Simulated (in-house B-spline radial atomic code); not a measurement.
**As⁵⁺: starting-point dependence of G0W0 and RPA**

G0W0 and RPA are one-shot methods. How much does the choice of start matter for As⁵⁺?

Method: RPA, second order, AC-SOSEX and G0W0 (contour deformation) on a non-relativistic mean field, all electrons; no spin-orbit coupling, Breit or QED terms. Code: an in-house B-spline radial atomic code, version 1.

**What was measured.**

NIST Atomic Spectra Database, ionization energies reports: ionisation energy of As⁵⁺ 121.19 ± 0.06 eV.

The results are compared with them further down.

## Step 1: What is computed

```
element       : arsenic (Z = 33)
charge        : +5
electrons     : 28
configuration : [Ar] 3d10
Hamiltonian   : non-relativistic, point nucleus
starts        : Hartree-Fock, LDA (VWN5), PBE, PBE0, r2SCAN, HSE06, B3LYP, SCAN, TPSS, BHandHLYP, CAM-B3LYP, LC-ωPBE, ωB97X, PBEsol, BLYP, r2SCAN0, exchange-only LDA
```

The outer shells:

As5+
```
[Ar] core
3d [↑↓][↑↓][↑↓][↑↓][↑↓]
```

## Step 2: The run with the Hartree-Fock start

Settings of the run:

```ini
Z = 33
electrons = 28.0
configuration = [Ar] 3d10
hamiltonian = nr
method = hf
lmax = 9
spin_polarised = False
box_radius = 10.43
intervals = 50
```

Command:

```
> python run_gw.py task.json out
```

One command runs all members of the session, one after another, from task.json.

The program writes no log. Results of the run, from its result record (rounded, main fields):

```text
{
  "status": "converged",
  "energies [hartree]": {
    "mean_field": -2228.254931,
    "exx_total": -2228.254931,
    "exchange": -79.9933719,
    "rpa": -1.9524068,
    "rpa_summed": -1.9270215,
    "direct_second_order": -2.1912378,
    "second_order_exchange": 0.6417544,
    "sosex": 0.60086319
  },
  "rpa_by_multipole [hartree]": [-0.50318, -0.687482, -0.320232, -0.200196, -0.102095, -0.0581094, -0.0290941, -0.0161866, -0.0071052, -0.00262925, -0.000616246, -9.61916e-05],
  "polarisability [bohr^3: independent particles, RPA]": [0.48282, 0.398855],
  "gap [hartree]": 2.326903,
  "levels [hartree]": [
    {"name": "3d", "occ": 1, "e": -4.558481, "sx": -2.542082, "vxc": -2.542082, "sc": 0.05554928, "z": 0.9720102, "qp": -4.505288, "tail": -0.002356712},
    {"name": "3p", "occ": 1, "e": -8.324065, "sx": -3.167871, "vxc": -3.167871, "sc": 0.232796, "z": 0.8659522, "qp": -8.093206, "tail": -0.001937087},
    {"name": "3s", "occ": 1, "e": -10.46269, "sx": -3.468226, "vxc": -3.468226, "sc": 0.2662526, "z": 0.8639605, "qp": -10.19827, "tail": -0.001830079},
    {"name": "4s", "occ": 0, "e": -2.231578, "sx": -0.1691102, "vxc": -0.1691102, "sc": -0.03776423, "z": 0.9945282, "qp": -2.269693, "tail": -0.0003504813}
  ]
}
```

It took 1.9 s on 1 thread, shared host.

In the record, exx_total is the Hartree-Fock functional on the start's orbitals, rpa_summed the RPA energy up to lmax and rpa the same with the tail beyond it, gap the smallest same-spin excitation energy of the start. For a level, e is the start's value, sx and sc the exchange and correlation self-energies, vxc the start's own term, z the quasi-particle weight, and qp = e + sx − vxc + sc + tail. Deeper levels of weight under 0.85 meet poles of the self-energy and are not shown.

G0W0 moves 3d up by 1.45 eV, to -122.60 eV.

The largest part of the RPA energy comes from multipole 1 (36 % of the sum).

## Step 3: The run with the LDA (VWN5) start

The settings differ from step 2 so:

```diff
@@ -4,3 +4,3 @@
 hamiltonian = nr
-method = hf
+method = lda,vwn
 lmax = 9
```

Result record:

```text
{
  "status": "converged",
  "energies [hartree]": {
    "mean_field": -2226.336652,
    "exx_total": -2228.221257,
    "exchange": -79.80121806,
    "rpa": -2.1237701,
    "rpa_summed": -2.0981328,
    "direct_second_order": -2.451999,
    "second_order_exchange": 0.7073049,
    "sosex": 0.65140155
  },
  "rpa_by_multipole [hartree]": [-0.573955, -0.741974, -0.344851, -0.212669, -0.107398, -0.0604157, -0.0298358, -0.0164611, -0.00719968, -0.00265637, -0.0006211, -9.63451e-05],
  "polarisability [bohr^3: independent particles, RPA]": [0.65213, 0.519143],
  "gap [hartree]": 1.445735,
  "levels [hartree]": [
    {"name": "3d", "occ": 1, "e": -3.977608, "sx": -2.53149, "vxc": -1.910759, "sc": 0.09629636, "z": 0.9501211, "qp": -4.50436, "tail": -0.002317941},
    {"name": "4s", "occ": 0, "e": -2.531873, "sx": -0.2204851, "vxc": -0.5278501, "sc": -0.05298801, "z": 0.9896307, "qp": -2.277944, "tail": -0.0004481665}
  ]
}
```

Run time: 2.1 s. Hardware: 1 thread, shared host.

The 3d level moves from -108.24 to -122.57 eV (weight 0.95).

## Step 4: The run with the PBE start

The settings differ from step 3 so:

```diff
@@ -4,3 +4,3 @@
 hamiltonian = nr
-method = lda,vwn
+method = pbe,pbe
 lmax = 9
```

Result record:

```text
{
  "status": "converged",
  "energies [hartree]": {
    "mean_field": -2229.324879,
    "exx_total": -2228.233924,
    "exchange": -79.86701709,
    "rpa": -2.1199132,
    "rpa_summed": -2.0942383,
    "direct_second_order": -2.4450167,
    "second_order_exchange": 0.70587792,
    "sosex": 0.65048331
  },
  "rpa_by_multipole [hartree]": [-0.570441, -0.741408, -0.344676, -0.212768, -0.107485, -0.0605071, -0.0298798, -0.016485, -0.00720956, -0.00265997, -0.000622093, -9.65494e-05],
  "polarisability [bohr^3: independent particles, RPA]": [0.654649, 0.521541],
  "gap [hartree]": 1.429457,
  "levels [hartree]": [
    {"name": "3d", "occ": 1, "e": -3.964884, "sx": -2.531167, "vxc": -1.903587, "sc": 0.09700569, "z": 0.9496068, "qp": -4.497779, "tail": -0.002320566},
    {"name": "4s", "occ": 0, "e": -2.535427, "sx": -0.2141721, "vxc": -0.5228062, "sc": -0.05223305, "z": 0.9897258, "qp": -2.279464, "tail": -0.0004379217}
  ]
}
```

It took 1.9 s on 1 thread, shared host.

The 3d level moves from -107.89 to -122.39 eV (weight 0.95).

## Step 5: The run with the PBE0 start

The settings differ from step 4 so:

```diff
@@ -4,3 +4,3 @@
 hamiltonian = nr
-method = pbe,pbe
+method = pbe0
 lmax = 9
```

Result record:

```text
{
  "status": "converged",
  "energies [hartree]": {
    "mean_field": -2229.410863,
    "exx_total": -2228.244198,
    "exchange": -79.90813447,
    "rpa": -2.0735268,
    "rpa_summed": -2.0479119,
    "direct_second_order": -2.3718236,
    "second_order_exchange": 0.68754435,
    "sosex": 0.63666276
  },
  "rpa_by_multipole [hartree]": [-0.551152, -0.726708, -0.337979, -0.209427, -0.106076, -0.0599059, -0.0296913, -0.0164167, -0.00718597, -0.00265348, -0.000620934, -9.65404e-05],
  "polarisability [bohr^3: independent particles, RPA]": [0.597889, 0.481588],
  "gap [hartree]": 1.666062,
  "levels [hartree]": [
    {"name": "3d", "occ": 1, "e": -4.125607, "sx": -2.535293, "vxc": -2.080224, "sc": 0.08269738, "z": 0.9581076, "qp": -4.500317, "tail": -0.002338336},
    {"name": "4s", "occ": 0, "e": -2.459544, "sx": -0.2032038, "vxc": -0.4338858, "sc": -0.04813744, "z": 0.9913709, "qp": -2.277416, "tail": -0.00041664}
  ]
}
```

Run time: 1.9 s. Hardware: 1 thread, shared host.

Highest level 3d: -112.26 eV in the start, -122.46 eV after G0W0, weight 0.96.

## Step 6: The run with the r2SCAN start

The settings differ from step 5 so:

```diff
@@ -4,3 +4,3 @@
 hamiltonian = nr
-method = pbe0
+method = r2scan
 lmax = 9
```

Result record:

```text
{
  "status": "converged",
  "energies [hartree]": {
    "mean_field": -2229.659255,
    "exx_total": -2228.244901,
    "exchange": -79.92677755,
    "rpa": -2.087553,
    "rpa_summed": -2.0622374,
    "direct_second_order": -2.3964847,
    "second_order_exchange": 0.69300743,
    "sosex": 0.64036649
  },
  "rpa_by_multipole [hartree]": [-0.557761, -0.732867, -0.339788, -0.209963, -0.105968, -0.0597132, -0.0294756, -0.0162586, -0.00711145, -0.00262314, -0.000613385, -9.52003e-05],
  "polarisability [bohr^3: independent particles, RPA]": [0.618837, 0.495348],
  "gap [hartree]": 1.524293,
  "levels [hartree]": [
    {"name": "3d", "occ": 1, "e": -3.993801, "sx": -2.536578, "vxc": -1.95315, "sc": 0.09098273, "z": 0.9536664, "qp": -4.488543, "tail": -0.00229754},
    {"name": "4s", "occ": 0, "e": -2.469507, "sx": -0.2128244, "vxc": -0.4597576, "sc": -0.05020387, "z": 0.9906685, "qp": -2.273203, "tail": -0.0004250041}
  ]
}
```

It took 1.9 s on 1 thread, shared host.

The 3d level moves from -108.68 to -122.14 eV (weight 0.95).

## Step 7: The run with the HSE06 start

The settings differ from step 6 so:

```diff
@@ -4,3 +4,3 @@
 hamiltonian = nr
-method = r2scan
+method = hse06
 lmax = 9
```

Result record:

```text
{
  "status": "converged",
  "energies [hartree]": {
    "mean_field": -2229.393299,
    "exx_total": -2228.244725,
    "exchange": -79.90302029,
    "rpa": -2.0761164,
    "rpa_summed": -2.0504966,
    "direct_second_order": -2.3762049,
    "second_order_exchange": 0.68869104,
    "sosex": 0.63749767
  },
  "rpa_by_multipole [hartree]": [-0.552029, -0.727641, -0.338392, -0.20964, -0.106162, -0.0599477, -0.0297039, -0.0164215, -0.00718767, -0.00265397, -0.000621055, -9.65648e-05],
  "polarisability [bohr^3: independent particles, RPA]": [0.604489, 0.486255],
  "gap [hartree]": 1.632422,
  "levels [hartree]": [
    {"name": "3d", "occ": 1, "e": -4.108174, "sx": -2.533968, "vxc": -2.058562, "sc": 0.08411906, "z": 0.9572568, "qp": -4.501798, "tail": -0.002336551},
    {"name": "4s", "occ": 0, "e": -2.475752, "sx": -0.2037207, "vxc": -0.4504481, "sc": -0.04859065, "z": 0.9911836, "qp": -2.278033, "tail": -0.0004184021}
  ]
}
```

It took 2.1 s on 1 thread, shared host.

The 3d level moves from -111.79 to -122.50 eV (weight 0.96).

## Step 8: The run with the B3LYP start

The settings differ from step 7 so:

```diff
@@ -4,3 +4,3 @@
 hamiltonian = nr
-method = hse06
+method = b3lyp
 lmax = 9
```

Result record:

```text
{
  "status": "converged",
  "energies [hartree]": {
    "mean_field": -2229.689426,
    "exx_total": -2228.238265,
    "exchange": -79.88715759,
    "rpa": -2.084719,
    "rpa_summed": -2.0591265,
    "direct_second_order": -2.3901576,
    "second_order_exchange": 0.69190005,
    "sosex": 0.63984365
  },
  "rpa_by_multipole [hartree]": [-0.557067, -0.729796, -0.339391, -0.209991, -0.106286, -0.0599456, -0.0296903, -0.0164093, -0.00718277, -0.00265148, -0.000620318, -9.63333e-05],
  "polarisability [bohr^3: independent particles, RPA]": [0.615943, 0.495144],
  "gap [hartree]": 1.594519,
  "levels [hartree]": [
    {"name": "3d", "occ": 1, "e": -4.098211, "sx": -2.532809, "vxc": -2.044043, "sc": 0.08621384, "z": 0.9560541, "qp": -4.503093, "tail": -0.00232975},
    {"name": "4s", "occ": 0, "e": -2.503692, "sx": -0.2031135, "vxc": -0.4752503, "sc": -0.04880123, "z": 0.9909607, "qp": -2.280773, "tail": -0.0004168319}
  ]
}
```

Wall time 1.9 s (1 thread, shared host).

Highest level 3d: -111.52 eV in the start, -122.54 eV after G0W0, weight 0.96.

## Step 9: The run with the SCAN start

The settings differ from step 8 so:

```diff
@@ -4,3 +4,3 @@
 hamiltonian = nr
-method = b3lyp
+method = scan,scan
 lmax = 9
```

Result record:

```text
{
  "status": "converged",
  "energies [hartree]": {
    "mean_field": -2229.846656,
    "exx_total": -2228.243363,
    "exchange": -79.93230894,
    "rpa": -2.0857021,
    "rpa_summed": -2.0604432,
    "direct_second_order": -2.3942122,
    "second_order_exchange": 0.69200643,
    "sosex": 0.63950506
  },
  "rpa_by_multipole [hartree]": [-0.557827, -0.732119, -0.339383, -0.209655, -0.105809, -0.0595911, -0.0294136, -0.0162239, -0.00709741, -0.00261753, -0.000612001, -9.49102e-05],
  "polarisability [bohr^3: independent particles, RPA]": [0.620594, 0.496838],
  "gap [hartree]": 1.518008,
  "levels [hartree]": [
    {"name": "3d", "occ": 1, "e": -3.99243, "sx": -2.537192, "vxc": -1.95544, "sc": 0.09142331, "z": 0.953513, "qp": -4.485049, "tail": -0.002291014},
    {"name": "4s", "occ": 0, "e": -2.474422, "sx": -0.2114464, "vxc": -0.4635954, "sc": -0.05031047, "z": 0.9906195, "qp": -2.273009, "tail": -0.0004253183}
  ]
}
```

It took 1.9 s on 1 thread, shared host.

Highest level 3d: -108.64 eV in the start, -122.04 eV after G0W0, weight 0.95.

## Step 10: The run with the TPSS start

The settings differ from step 9 so:

```diff
@@ -4,3 +4,3 @@
 hamiltonian = nr
-method = scan,scan
+method = tpss,tpss
 lmax = 9
```

Result record:

```text
{
  "status": "converged",
  "energies [hartree]": {
    "mean_field": -2229.636315,
    "exx_total": -2228.240274,
    "exchange": -79.87870028,
    "rpa": -2.1098428,
    "rpa_summed": -2.0842838,
    "direct_second_order": -2.4299477,
    "second_order_exchange": 0.70205612,
    "sosex": 0.64747941
  },
  "rpa_by_multipole [hartree]": [-0.565954, -0.739043, -0.343323, -0.211969, -0.10703, -0.0602595, -0.0297515, -0.0164124, -0.00717806, -0.002648, -0.000619317, -9.61373e-05],
  "polarisability [bohr^3: independent particles, RPA]": [0.647658, 0.516581],
  "gap [hartree]": 1.447518,
  "levels [hartree]": [
    {"name": "3d", "occ": 1, "e": -3.962186, "sx": -2.530433, "vxc": -1.899324, "sc": 0.09612172, "z": 0.9502323, "qp": -4.499485, "tail": -0.002311337},
    {"name": "4s", "occ": 0, "e": -2.514668, "sx": -0.2109526, "vxc": -0.4976146, "sc": -0.05133626, "z": 0.9900356, "qp": -2.279774, "tail": -0.0004313414}
  ]
}
```

Run time: 1.9 s. Hardware: 1 thread, shared host.

G0W0 moves 3d down by 14.6 eV, to -122.44 eV.

[end of part 1 of 2]
